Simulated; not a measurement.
# Tb3SiTe: from a guess to a relaxed structure

The task: take a trial cell of Tb3SiTe to zero force and stress.

Computed with an electronic-structure code (DFT PBE, scalar-relativistic, plane waves, PAW; 4f electrons in the core of a trivalent norm-conserving potential, unless a step's input says otherwise).

**1. The structure to begin with**

It takes space group Pm-3m (No. 221, cubic). The conventional cell has a = 4.804 Å, b = 4.804 Å, c = 4.804 Å, α = 90.00°, β = 90.00°, γ = 90.00°. Tb (site symmetry 4/mmm) is surrounded by 2 Si at 2.40 Å and 8 Tb at 3.40 Å and 4 Te at 3.40 Å. Si (site symmetry m-3m) is surrounded by 6 Tb at 2.40 Å. Te (site symmetry m-3m) is surrounded by 12 Tb at 3.40 Å.

Coordinates:

```xyz
5
Lattice="4.8042 0.0000 0.0000 0.0000 4.8042 0.0000 0.0000 0.0000 4.8042" Properties=species:S:1:pos:R:3 pbc="T T T"
Tb    2.4021    0.0000    0.0000
Tb    0.0000    2.4021    0.0000
Tb    0.0000    0.0000    2.4021
Si    0.0000    0.0000    0.0000
Te    2.4021    2.4021    2.4021
```

Recipe of the guess: species swapped into a database cell of CsPdBr3 (Pm-3m, No. 221), with Te on the Cs sites, Si on the Pd sites and Tb on the Br sites. The dimensions are guesses.

**2. A first look at the guess**

File input.yaml:

```yaml
crystal:
  lattice:
    - [4.80424495, 0.0, 0.0]
    - [0.0, 4.80424495, 0.0]
    - [0.0, 0.0, 4.80424495]
  atoms:
    - { symbol: Tb, position: [0.5, 0.0, 0.0] }
    - { symbol: Tb, position: [0.0, 0.5, 0.0] }
    - { symbol: Tb, position: [0.0, 0.0, 0.5] }
    - { symbol: Si, position: [0.0, 0.0, 0.0] }
    - { symbol: Te, position: [0.5, 0.5, 0.5] }
basis:
  ecutwfc: 690
kpoints:
  mp_grid: { grid: [4, 4, 4] }
hamiltonian:
  xc: pbe
  pseudopotentials:
    kind: paw
    paw: { Tb: "pseudopotentials/pbe/nc/lanthanide_3plus/Tb.nc.paw" }
scf:
  occupations: { method: gaussian, width: 0.1 }
  lower_state_search: "off"
output:
  forces: true
  stress: true
  eigenvalues: true
```

The run is started by

```
dft run input.yaml --threads 1 --pin off --max-ram 2560MiB --backend cpu --events-out ev --progress --plain --runs-dir out
```

Log, shortened:

```text
[...]
SCF converged after 8 iterations
Free energy (F): -11096.090927 eV
[...]
E sigma→0 (E₀):  -11096.074453 eV
Entropy (-TS):   -0.032948 eV (-6.590 meV/atom)
Fermi energy:    14.258842 eV
[...]
--- Forces (eV/Å), atoms counted from 1 ---
  atom   1  Tb     0.00000000    -0.00000000     0.00000000
  atom   2  Tb     0.00000000     0.00000000    -0.00000000
  atom   3  Tb     0.00000000    -0.00000000     0.00000000
  atom   4  Si    -0.00000000     0.00000000    -0.00000000
  atom   5  Te     0.00000000    -0.00000000     0.00000000
[...]
--- Stress (GPa, compression-positive) ---
       27.220056       0.000000       0.000000
        0.000000      27.220056       0.000000
        0.000000       0.000000      27.220056
  P = ⅓ Tr σ = 27.2201 GPa (272.201 kbar)
--- Band table (eV; the first three rows and the last of 10) ---
[...]
```

It took 4.5 s on 1 thread of Arm Neoverse V2, shared host; peak memory 0.41 GiB.

From the probe: pressure 27.2 GPa, largest force 0.00 eV/Å, gap on this mesh none (metal). A guess like this is first relaxed loosely on the coarse mesh.

**3. A loose first relaxation**

Changes to input.yaml since step 2:

```diff
@@ -27 +27,6 @@
   eigenvalues: true
+relax:
+  adjacent_minimum: "off"
+  f_tol: 0.04
+  max_steps: 70
+  cell: { stress_tol: 0.4 }
```

The run is started by

```
dft run input.yaml --threads 1 --pin off --max-ram 2560MiB --backend cpu --events-out ev --progress --plain --runs-dir out
```

Log:

```text
Warning: RAYON_NUM_THREADS=1 ignored (pool sized by the plan → 1); use --threads N
Tb: read from a norm-conserving record beside PAW files; such a site has no one-centre terms, and under a hybrid no exact exchange with its core (scaled_semilocal), whatever hamiltonian.pseudopotentials.frozen_core_exchange says
Engine: dft, aarch64-unknown-linux-gnu
Pseudopotentials: kind: paw
Pseudopotential: Tb, nc, valence charge 11, recommended cutoff 680.284656 eV (normal), <dir>
Pseudopotential: Si, paw, valence charge 4, recommended cutoff 420 eV (normal), Si.paw
Pseudopotential: Te, paw, valence charge 16, recommended cutoff 420 eV (normal), Te.paw
Functional definition: PBE
  parameter kappa = 0.804
  parameter beta = 0.06672455060314922
  exchange = pbe_x(kappa = kappa, mu = beta*pi^2/3)
  correlation = pbe_c(beta = beta)
Crystal: 5 atoms, lattice volume = 110.886 Å³
Basis set: ecut = 690 eV, 4553 PW (Γ), exchange–correlation on 90×90×90 points (8 copies of the dense FFT grid, shifted against one another)
Bands: 32, of which v1, the nominal top of the filled ones, is band 27 counted from 1 (26 counted from 0)
Symmetry: 48 space group operations
Space group: Pm-3m (ITA 221), of the structure as read, at distance tolerance 4.8e-5 Å
k-points: 10 of 64
Non-local potential: Tb, projectors of the file, l = 0: 2, l = 1: 2, l = 2: 2, l = 3: 1
Non-local potential: Si, projectors of the file, l = 0: 2, l = 1: 2, l = 2: 2
Non-local potential: Te, projectors of the file, l = 0: 2, l = 1: 2, l = 2: 2, l = 3: 2
PAW form: soft (Blöchl's): semilocal exchange-correlation on the pseudo side does not see the compensation charge
PAW one-centre angular grid: Si, 110 points (default); XC on 64 Gauss nodes
PAW one-centre angular grid: Te, 590 points (default); XC on 64 Gauss nodes
Initial density: superposition of atomic densities (chi_scale 0.1, normalization cell, long waves kept (reshape's long-wave potential 0.01 eV rms))
Initial wavefunctions: pseudopotential atomic-orbital guess
Functional: x = pbe(κ = 0.804, μ = 0.2195149727645171), c = pbe(β = 0.06672455060314922)
SCF iter   1: F=—  HF=-11101.560789 eV  |F-HF|=—  |Δ(HF+E_count)|=         —  Δρ=6.62e-2  dr2=2.00e1  ethr=3.10e-3  ⟨swp⟩=7.0  Hψ=1458  notcnv=0
preconditioner: auto → Resta (q_TF=auto, 2.412 Å⁻¹)  ε∞=7.8  [insulator: Δε(μ)=0.260 eV  Ē_g=5.908 eV  σ=0.100 eV  W_gap=0.63  n_scr=26 (ndim 8)  ℏωp=15.4 eV  f_vac=0.000  D(μ)=3.25/eV (n_scr^D=26)  ε∞_Penn≈7.8]
SCF iter   2: F=—  HF=-11097.173147 eV  |F-HF|=—  |Δ(HF+E_count)|=    4.39e0  Δρ=2.94e-2  dr2=3.85e0  ethr=3.10e-3  ⟨swp⟩=3.5  Hψ=734  notcnv=0  defer=7
SCF iter   3: F=—  HF=-11096.101201 eV  |F-HF|=—  |Δ(HF+E_count)|=    1.07e0  Δρ=6.55e-3  dr2=7.79e-2  ethr=3.10e-3  ⟨swp⟩=3.6  Hψ=601  notcnv=0  defer=5
SCF iter   4: F=—  HF=-11096.091445 eV  |F-HF|=—  |Δ(HF+E_count)|=   9.76e-3  Δρ=1.95e-3  dr2=6.08e-3  ethr=1.47e-4  ⟨swp⟩=2.7  Hψ=553  notcnv=0  defer=4
SCF iter   5: F=—  HF=-11096.090944 eV  |F-HF|=—  |Δ(HF+E_count)|=   5.02e-4  Δρ=4.43e-4  dr2=1.94e-4  ethr=1.15e-5  ⟨swp⟩=3.0  Hψ=466  notcnv=0  defer=4
SCF iter   6: F=—  HF=-11096.090971 eV  |F-HF|=—  |Δ(HF+E_count)|=   2.69e-5  Δρ=7.03e-5  dr2=7.69e-6  ethr=3.67e-7  ⟨swp⟩=2.3  Hψ=498  notcnv=0  defer=4
SCF iter   7: F=—  HF=-11096.090927 eV  |F-HF|=—  |Δ(HF+E_count)|=   4.34e-5  Δρ=2.05e-5  dr2=1.50e-6  ethr=1.45e-8  ⟨swp⟩=3.1  Hψ=591  notcnv=0  defer=4
SCF iter   8: F=-11096.090927 eV  HF=-11096.090927 eV  |F-HF|=6.62e-9  |Δ(HF+E_count)|=   3.43e-7  Δρ=2.63e-6  dr2=1.26e-8  ethr=1.89e-10  ⟨swp⟩=9.0  Hψ=1845  notcnv=0
SCF 1 converged in 8 iterations: F = -11096.090927 eV  dr2 = 1.26e-8
relax step   1: F+E_penalty+E_count = -11096.09092704 eV  Δ(F+E_penalty+E_count) = +0.000e0 eV  max|allowed force component| = 2.364e-29 eV/Å  Δτ_max = 0.0000 Å  P = +27.220 GPa  Ω = 110.886 Å³  (8 SCF iters, dr2 threshold 1.00e-7 eV, accepted)
Crystal: 5 atoms, lattice volume = 127.906 Å³
Basis set: ecut = 690 eV, 5257 PW (Γ), exchange–correlation on 90×90×90 points (8 copies of the dense FFT grid, shifted against one another)
Initial density: handed on by an earlier stage of this run
Initial wavefunctions: those handed on with the density
iter 1 solved again at ethr=2.12e-3 eV; its pass at ethr=3.10e-3 eV (dr2=1.12e0 eV) is discarded
SCF iter   1: F=—  HF=-11098.397171 eV  |F-HF|=—  |Δ(HF+E_count)|=         —  Δρ=1.35e-2  dr2=1.12e0  ethr=2.12e-3  ⟨swp⟩=1.5  Hψ=2052  notcnv=0
preconditioner: auto → Kerker (q_TF=auto, 2.356 Å⁻¹)  [metal: Δε(μ)=0.097 eV  Ē_g=5.352 eV  σ=0.100 eV  W_gap=0.46  n_scr=26 (ndim 8)  ℏωp=14.3 eV  f_vac=0.000  D(μ)=5.03/eV (n_scr^D=32)]
SCF iter   2: F=—  HF=-11098.206140 eV  |F-HF|=—  |Δ(HF+E_count)|=   1.91e-1  Δρ=8.16e-3  dr2=4.40e-1  ethr=2.12e-3  ⟨swp⟩=2.1  Hψ=391  notcnv=0
SCF iter   3: F=—  HF=-11098.092293 eV  |F-HF|=—  |Δ(HF+E_count)|=   1.14e-1  Δρ=2.02e-3  dr2=6.08e-3  ethr=8.30e-4  ⟨swp⟩=3.0  Hψ=556  notcnv=0  defer=2
SCF iter   4: F=—  HF=-11098.092086 eV  |F-HF|=—  |Δ(HF+E_count)|=   2.07e-4  Δρ=7.53e-4  dr2=9.34e-4  ethr=1.15e-5  ⟨swp⟩=3.8  Hψ=609  notcnv=0  defer=2
SCF iter   5: F=—  HF=-11098.092038 eV  |F-HF|=—  |Δ(HF+E_count)|=   4.82e-5  Δρ=1.43e-4  dr2=5.50e-5  ethr=1.76e-6  ⟨swp⟩=2.8  Hψ=546  notcnv=0  defer=2
SCF iter   6: F=—  HF=-11098.091982 eV  |F-HF|=—  |Δ(HF+E_count)|=   5.64e-5  Δρ=3.13e-5  dr2=1.62e-6  ethr=1.04e-7  ⟨swp⟩=2.1  Hψ=425  notcnv=0  defer=2
SCF iter   7: F=-11098.091982 eV  HF=-11098.091982 eV  |F-HF|=1.04e-8  |Δ(HF+E_count)|=   7.11e-8  Δρ=5.37e-6  dr2=4.19e-8  ethr=9.43e-10  ⟨swp⟩=9.9  Hψ=1596  notcnv=0
SCF 2 converged in 7 iterations: F = -11098.091982 eV  dr2 = 4.19e-8
relax step   2: F+E_penalty+E_count = -11098.09198162 eV  Δ(F+E_penalty+E_count) = -2.001e0 eV  max|allowed force component| = 4.707e-30 eV/Å  Δτ_max = 0.0000 Å  P = +12.094 GPa  Ω = 127.906 Å³  energy of the carried Pulay correction = -8.157e-4 eV  (7 SCF iters, dr2 threshold 5.00e-7 eV, accepted)
Crystal: 5 atoms, lattice volume = 145.722 Å³
Basis set: ecut = 690 eV, 6031 PW (Γ), exchange–correlation on 90×90×90 points (8 copies of the dense FFT grid, shifted against one another)
iter 1 solved again at ethr=1.84e-3 eV; its pass at ethr=3.10e-3 eV (dr2=9.75e-1 eV) is discarded
SCF iter   1: F=—  HF=-11099.097084 eV  |F-HF|=—  |Δ(HF+E_count)|=         —  Δρ=1.11e-2  dr2=9.78e-1  ethr=1.84e-3  ⟨swp⟩=1.7  Hψ=1975  notcnv=0
preconditioner: auto → Kerker (q_TF=auto, 2.305 Å⁻¹)  [metal: Δε(μ)=0.035 eV  Ē_g=5.064 eV  σ=0.100 eV  W_gap=0.19  n_scr=26 (ndim 8)  ℏωp=13.4 eV  f_vac=0.000  D(μ)=6.67/eV (n_scr^D=56)]
SCF iter   2: F=—  HF=-11098.939909 eV  |F-HF|=—  |Δ(HF+E_count)|=   1.57e-1  Δρ=6.49e-3  dr2=3.58e-1  ethr=1.84e-3  ⟨swp⟩=1.6  Hψ=361  notcnv=0
SCF iter   3: F=—  HF=-11098.851410 eV  |F-HF|=—  |Δ(HF+E_count)|=   8.85e-2  Δρ=1.90e-3  dr2=1.13e-2  ethr=6.76e-4  ⟨swp⟩=3.0  Hψ=534  notcnv=0  defer=1
SCF iter   4: F=—  HF=-11098.849612 eV  |F-HF|=—  |Δ(HF+E_count)|=   1.80e-3  Δρ=7.18e-4  dr2=1.27e-3  ethr=2.13e-5  ⟨swp⟩=3.1  Hψ=547  notcnv=0  defer=1
SCF iter   5: F=—  HF=-11098.849359 eV  |F-HF|=—  |Δ(HF+E_count)|=   2.53e-4  Δρ=1.55e-4  dr2=5.73e-5  ethr=2.40e-6  ⟨swp⟩=2.7  Hψ=555  notcnv=0  defer=1
SCF iter   6: F=—  HF=-11098.849299 eV  |F-HF|=—  |Δ(HF+E_count)|=   6.04e-5  Δρ=4.32e-5  dr2=4.85e-6  ethr=1.08e-7  ⟨swp⟩=2.7  Hψ=455  notcnv=0  defer=2
SCF iter   7: F=—  HF=-11098.849299 eV  |F-HF|=—  |Δ(HF+E_count)|=   3.50e-7  Δρ=1.52e-5  dr2=6.65e-7  ethr=9.43e-10  ⟨swp⟩=10.8  Hψ=1672  notcnv=0
SCF iter   8: F=-11098.849299 eV  HF=-11098.849299 eV  |F-HF|=2.93e-9  |Δ(HF+E_count)|=   2.49e-9  Δρ=3.57e-6  dr2=2.60e-8  ethr=9.43e-10  ⟨swp⟩=5.3  Hψ=1065  notcnv=0
SCF 3 converged in 8 iterations: F = -11098.849299 eV  dr2 = 2.60e-8
relax step   3: F+E_penalty+E_count = -11098.84929898 eV  Δ(F+E_penalty+E_count) = -7.573e-1 eV  max|allowed force component| = 1.478e-29 eV/Å  Δτ_max = 0.0000 Å  P = +2.467 GPa  Ω = 145.722 Å³  energy of the carried Pulay correction = -1.555e-3 eV  (8 SCF iters, dr2 threshold 5.00e-7 eV, accepted)
[... 11 lines left out ...]
relax step   4: F+E_penalty+E_count = -11098.89829426 eV  Δ(F+E_penalty+E_count) = -4.900e-2 eV  max|allowed force component| = 5.285e-30 eV/Å  Δτ_max = 0.0000 Å  P = +0.515 GPa  Ω = 151.110 Å³  energy of the carried Pulay correction = -1.759e-3 eV  (6 SCF iters, dr2 threshold 5.00e-7 eV, accepted)
[... 10 lines left out ...]
relax step   5: F+E_penalty+E_count = -11098.90075943 eV  Δ(F+E_penalty+E_count) = -2.465e-3 eV  max|allowed force component| = 1.177e-29 eV/Å  Δτ_max = 0.0000 Å  P = -0.013 GPa  Ω = 152.734 Å³  energy of the carried Pulay correction = -1.819e-3 eV  (5 SCF iters, dr2 threshold 5.00e-7 eV, accepted)
[... 10 lines left out ...]
relax step   6: F+E_penalty+E_count = -11098.94967700 eV  Δ(F+E_penalty+E_count) = -4.892e-2 eV  max|allowed force component| = 9.098e-30 eV/Å  Δτ_max = 0.0000 Å  P = +0.523 GPa  Ω = 152.734 Å³  stress off target by 5.23e-1 GPa  SCF on the basis re-selected at this cell (its energy is not comparable with the rows above)  (5 SCF iters)
[... 11 lines left out ...]
relax step   7: F+E_penalty+E_count = -11098.95253649 eV  Δ(F+E_penalty+E_count) = -2.859e-3 eV  max|allowed force component| = 9.466e-30 eV/Å  Δτ_max = 0.0000 Å  P = +0.054 GPa  Ω = 154.366 Å³  energy of the carried Pulay correction = -6.115e-5 eV  (5 SCF iters, dr2 threshold 5.00e-7 eV, accepted)
iter 1 solved again at ethr=6.53e-8 eV; its pass at ethr=3.10e-3 eV (dr2=3.46e-5 eV) is discarded
SCF iter   1: F=—  HF=-11098.952643 eV  |F-HF|=—  |Δ(HF+E_count)|=         —  Δρ=2.23e-5  dr2=2.69e-7  ethr=6.53e-8  ⟨swp⟩=5.1  Hψ=2646  notcnv=0
preconditioner: auto → Kerker (q_TF=auto, 2.283 Å⁻¹)  [metal: Δε(μ)=0.025 eV  Ē_g=4.853 eV  σ=0.100 eV  W_gap=0.14  n_scr=26 (ndim 8)  ℏωp=13.0 eV  f_vac=0.000  D(μ)=4.66/eV (n_scr^D=26)]
SCF iter   2: F=—  HF=-11098.952596 eV  |F-HF|=—  |Δ(HF+E_count)|=   4.74e-5  Δρ=1.22e-5  dr2=1.41e-7  ethr=5.08e-10  ⟨swp⟩=2.9  Hψ=528  notcnv=0
SCF iter   3: F=—  HF=-11098.952598 eV  |F-HF|=—  |Δ(HF+E_count)|=   1.95e-6  Δρ=2.38e-6  dr2=1.89e-8  ethr=2.65e-10  ⟨swp⟩=1.9  Hψ=403  notcnv=0
SCF iter   4: F=-11098.952598 eV  HF=-11098.952598 eV  |F-HF|=1.66e-8  |Δ(HF+E_count)|=   4.86e-9  Δρ=1.13e-6  dr2=7.52e-10  ethr=6.04e-12  ⟨swp⟩=6.8  Hψ=1498  notcnv=0
SCF 8 converged in 4 iterations: F = -11098.952598 eV  dr2 = 7.52e-10
relax step   8: F+E_penalty+E_count = -11098.95259761 eV  Δ(F+E_penalty+E_count) = -6.112e-5 eV  max|allowed force component| = 5.128e-30 eV/Å  Δτ_max = 0.0000 Å  P = +0.054 GPa  Ω = 154.366 Å³  stress off target by 5.41e-2 GPa  SCF on the basis re-selected at this cell (its energy is not comparable with the rows above)  (4 SCF iters)
basis re-selected at this cell: Δ(F+E_penalty+E_count) = -6.112e-5 eV, ΔP = -0.000 GPa vs the last step (what re-selecting the basis moved, of the pressure what is left beyond the Pulay correction that the steps carried, after the strain that the cell walked since its last selection, with what the two solves' SCF thresholds leave and, on support functions, any second-order correction that the steps lacked; it is no measure of the basis error at this ecutwfc). This SCF's stress stands 5.41e-2 GPa from its target on what of the cell is left free (relax.cell.stress_tol is 4.00e-1 GPa) and its largest allowed force component is 5.13e-30 eV/Å (relax.f_tol is 4.00e-2 eV/Å): within both
SCF converged after 4 iterations
Free energy (F): -11098.952598 eV
Harris-Foulkes:  -11098.952598 eV  (|F-HF|=1.66e-8)
Internal energy: -11098.929296 eV  (E = F + TS)
E sigma→0 (E₀):  -11098.940947 eV
Entropy (-TS):   -0.023302 eV (-4.660 meV/atom)
Fermi energy:    9.669608 eV
--- Per-component energies (eV) ---
  E_band       = -636.854057
  E_kinetic    = 1063.097992
  E_local      = -3125.206409  (includes V_loc(G=0)·N_el)
  E_nonlocal   = -188.320178
  E_hartree    = 1369.707190
  E_xc         = -1059.643487
  E_vxc        = -742.991702  (∫ρ·V_xc dr)
  E_paw        = -5175.415276  (= ΣΔE_a)
  E_vpaw       = -382.848563  (= ΣTr[D̂ρ^β])
  E_aug_tail   = 0.000046  (compensation charges beyond the density's cutoff)
  E_ewald      = -3983.149174
  E_smearing   = -0.023302  (= −TS)
  E_closure    = 0.000000  (closes the sum)
  Σ components = -11098.952598   (vs F -11098.952598, Δ=0.00e0)
--- Forces (eV/Å), atoms counted from 1 ---
  atom   1  Tb    -0.00000000    -0.00000000     0.00000000
  atom   2  Tb     0.00000000     0.00000000     0.00000000
  atom   3  Tb     0.00000000    -0.00000000    -0.00000000
  atom   4  Si     0.00000000     0.00000000    -0.00000000
  atom   5  Te     0.00000000     0.00000000    -0.00000000
  max |Σ_I F_I| component: 1.12e-29 eV/Å
--- Stress (GPa, compression-positive) ---
        0.054053       0.000000       0.000000
        0.000000       0.054053       0.000000
        0.000000       0.000000       0.054053
  P = ⅓ Tr σ = 0.0541 GPa (0.541 kbar)
--- Band table (eV; the first three rows and the last of 10) ---
  k-point 0: bands = ["-36.8082", "-36.7792", "-36.7792", "-27.9935", "-27.9935", "-27.9935", "-27.9917", "-27.9917", "-13.6927", "-13.6927", "-13.6927", "-13.5550", "-13.5550", "-13.5550", "-13.3723", "-13.3723", "-13.3723", "-2.0241", "0.9932", "6.6918", "6.6918", "6.6918", "8.3474", "8.4070", "8.4070", "8.5622", "8.5622", "8.5622", "9.5855", "9.5855", "9.5855", "11.6909"]
  k-point 1: bands = ["-36.8045", "-36.7828", "-36.7792", "-27.9935", "-27.9935", "-27.9935", "-27.9917", "-27.9917", "-13.6702", "-13.6702", "-13.6608", "-13.5626", "-13.5626", "-13.5569", "-13.4189", "-13.3880", "-13.3880", "-1.9585", "1.2703", "5.8141", "6.5559", "6.5559", "7.6191", "8.3632", "8.3632", "8.7087", "8.8461", "9.0550", "9.8441", "10.1042", "10.1042", "11.2833"]
  k-point 2: bands = ["-36.7985", "-36.7887", "-36.7791", "-27.9935", "-27.9935", "-27.9935", "-27.9917", "-27.9917", "-13.6384", "-13.6384", "-13.6080", "-13.5786", "-13.5786", "-13.5588", "-13.4862", "-13.4047", "-13.4047", "-1.8909", "1.6005", "5.3747", "6.4357", "6.4357", "6.5380", "8.2380", "8.2380", "8.8950", "9.5817", "9.6507", "10.4459", "10.5577", "10.5577", "10.8716"]
  k-point 9: bands = ["-36.7886", "-36.7886", "-36.7886", "-27.9935", "-27.9935", "-27.9935", "-27.9917", "-27.9917", "-13.7937", "-13.6956", "-13.6956", "-13.6956", "-13.4658", "-13.4658", "-13.4658", "-13.3219", "-13.3219", "-1.8576", "3.3451", "5.6909", "5.6909", "5.6909", "6.1859", "6.1859", "6.1859", "10.1450", "10.1450", "10.1450", "10.2723", "10.7275", "10.7275", "10.7275"]
--- Relaxed structure (6 steps of the walk, 6 accepted, 2 SCFs on fresh bases) ---
  F+E_penalty+E_count = -11098.95259761 eV   max|allowed force component| = 5.128e-30 eV/Å   (the final SCF, on the basis selected at the relaxed cell)
  cell:  # Å, volume = 154.3656 Å³
    - [5.364347067408641, -3.081237138891402e-33, 6.227173486852063e-33]
    - [-2.8244464796397706e-33, 5.364347067408641, 2.054325274013051e-33]
    - [6.227173486852063e-33, 2.054325274013051e-33, 5.364347067408641]
  atoms:
    - { symbol: Tb, position: [0.5, 2.7664956581272947e-37, 2.0096242042201075e-37] }
    - { symbol: Tb, position: [4.489030689896136e-37, 0.5, -4.2541395492374534e-37] }
    - { symbol: Tb, position: [1.0752794443399668e-36, -3.4972680963322324e-37, 0.5] }
    - { symbol: Si, position: [1.440665663379767e-36, 3.810456283524147e-37, -2.035723220154247e-37] }
    - { symbol: Te, position: [0.5, 0.5, 0.5] }
```

Run time: 39 s. Hardware: 1 thread of Arm Neoverse V2, shared host; peak memory 0.47 GiB.

The steps of the relaxation:

| step | energy from step 1 (eV/cell) | largest force component (eV/Å) | pressure (GPa) | volume (Å³) |
| --- | --- | --- | --- | --- |
| 1 | 0.0000 | 0.0000 | 27.22 | 110.89 |
| 2 | -2.0011 | 0.0000 | 12.09 | 127.91 |
| 3 | -2.7584 | 0.0000 | 2.47 | 145.72 |
| 4 | -2.8074 | 0.0000 | 0.52 | 151.11 |
| 5 | -2.8098 | 0.0000 | -0.01 | 152.73 |
| 6 | -2.8588 | 0.0000 | 0.52 | 152.73 |
| 7 | -2.8616 | 0.0000 | 0.05 | 154.37 |
| 8 | -2.8617 | 0.0000 | 0.05 | 154.37 |

Step 1 is the start. Steps 6, 8 each repeat the geometry before them on a plane-wave basis chosen anew, so the energy can jump there without any move.

|  | before | after | change |
| --- | --- | --- | --- |
| a (Å) | 4.804 | 5.364 | +11.7 % |
| b (Å) | 4.804 | 5.364 | +11.7 % |
| c (Å) | 4.804 | 5.364 | +11.7 % |
| volume (Å³/atom) | 22.18 | 30.87 | +39.2 % |
| shortest distance (Å) | 2.402 | 2.682 | +11.7 % |
| space group (0.01 Å) | Pm-3m | Pm-3m | same |

The run keeps the 48 symmetry operations of the start, so it could not have lowered the symmetry.

(Part 1 of 2 ends here.)
